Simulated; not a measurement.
# BGeH (singlet): trial inputs and their diagnosis at distance B2–H3 = 2.151 Å

2 inputs are run for BGeH (singlet) as typed; the log has to tell whether the result can be used and what must change.

The runs use an electronic-structure code, Gaussian basis; the settings change from run to run.

## Step 1: The system

The geometry derives from a PBE0/def2-TZVP stationary point (not a proven minimum). One bond is set to the value named and the two fragments are kept rigid. No spin-orbit coupling is included. The filled d shell of Ge counts as core when cores are frozen.

3 atoms, charge 0, spin multiplicity 1.

Atoms are counted from 1 here; the program's logs count them from 0.

Bond lengths: Ge1–B2 1.963 Å.

## Step 2: Try 1

in.yaml

```yaml
crystal:
  periodic: [false, false, false]
  atoms:
    - {symbol: Ge, position_ang: [0.000000, 0.000000, -2.025540]}
    - {symbol: B, position_ang: [0.000000, 0.000000, -0.062730]}
    - {symbol: H, position_ang: [0.000000, 0.000000, 2.088270]}
basis:
  gaussian: {orbitals: STO-3G}
correlation: {active_space: {window: {electrons: 2, orbitals: 2}, states: [{multiplicity: 1, irrep: T2g, weights: [1]}]}}
accuracy: high
```

Command:

```sh
> dft run in.yaml --threads 1 --pin off --events-out ev --progress --plain --max-ram 2393MiB
```

What it wrote:

```text
Functional definition: HF
  name "HF"
  cite "Fock, Z. Phys. 61, 126 (1930) doi:10.1007/BF01340294"
  parent pbe
  exchange = exact_x
  correlation = 0
318 factors; integrals over basis functions are off by at most 1.3e-8 eV
mean field evaluation 1: about -56495.8169 eV, gradient 1.6e1 eV
mean field evaluation 2: about -56495.8361 eV, gradient 1.6e1 eV
mean field evaluation 4: about -56498.2965 eV, gradient 2.7e0 eV
mean field evaluation 8: about -56498.4073 eV, gradient 1.7e-1 eV
mean field evaluation 16: about -56498.4149 eV, gradient 2.8e-1 eV
mean field evaluation 32: about -56498.4102 eV, gradient 8.0e-1 eV
mean field -56498.40763747 eV, -2076.2781846808 hartree, gradient 2.8e-8 eV, S^2 0.000000; 3 other end points of the search recorded, 0 dependent functions left out
reference -56498.40763747 eV, -2076.2781846808 hartree; 19, 19 occupied and 5, 5 virtual orbitals, 318 factors
Error: the irrep T2g is not accepted for these orbitals, which take A1, B1, B2, A2, or 1 to 4
```

Wall time 0.18 s (1 thread of Arm Neoverse V2, shared host).

**Diagnosis.** The run stopped with an error. The symmetry label isn't in the molecule's group. Cure: name an irrep that the log lists.

## Step 3: Try 2

in.yaml

```yaml
crystal:
  periodic: [false, false, false]
  atoms:
    - {symbol: Ge, position_ang: [0.000000, 0.000000, -2.025540]}
    - {symbol: B, position_ang: [0.000000, 0.000000, -0.062730]}
    - {symbol: H, position_ang: [0.000000, 0.000000, 2.088270]}
basis:
  gaussian: {orbitals: pcseg-2}
correlation: {method: fic_mrcisd_q, electrons: outside_noble_gas, active_space: {window: {electrons: 2, orbitals: 2}, states: [{multiplicity: 1, irrep: 12, weights: [1]}]}}
scf: {lower_state_search: off}
```

The command is unchanged.

What it wrote:

```text
Functional definition: HF
  name "HF"
  cite "Fock, Z. Phys. 61, 126 (1930) doi:10.1007/BF01340294"
  parent pbe
  exchange = exact_x
  correlation = 0
these checks for a lower state are left out or cut short: stability, starts, cluster_reference, orbital_swaps, neighbouring_geometries, increment
999 factors; integrals over basis functions are off by at most 2.2e-7 eV
mean field evaluation 1: about -57153.1340 eV, gradient 1.0e1 eV
mean field evaluation 2: about -57153.1719 eV, gradient 1.0e1 eV
mean field evaluation 4: about -57154.2259 eV, gradient 2.3e0 eV
mean field evaluation 8: about -57154.2933 eV, gradient 3.8e-1 eV
mean field evaluation 16: about -57154.2965 eV, gradient 2.2e-6 eV
mean field -57154.29648269 eV, -2100.3816551652 hartree, gradient 2.2e-6 eV, S^2 0.000000; 0 other end points of the search recorded, 0 dependent functions left out
reference -57154.29648269 eV, -2100.3816551652 hartree; 19, 19 occupied and 68, 68 virtual orbitals, 999 factors
Error: the irrep 12 is not accepted for these orbitals, which take A1, B1, B2, A2, or 1 to 4
```

Wall time 0.99 s (1 thread of Arm Neoverse V2, shared host).

What is wrong: The run stopped with an error. The symmetry label isn't in the molecule's group. Fix: name an irrep that the log lists.

## Step 4: How the runs ended

```csv
try,level,ended,cause,time
1,"CASSCF(2,2)/STO-3G",stopped by an error,the symmetry label isn't in the molecule's group,0.18 s
2,"MRCISD+Q(2,2)/pcseg-2",stopped by an error,the symmetry label isn't in the molecule's group,0.99 s
```

2 stopped by an error.
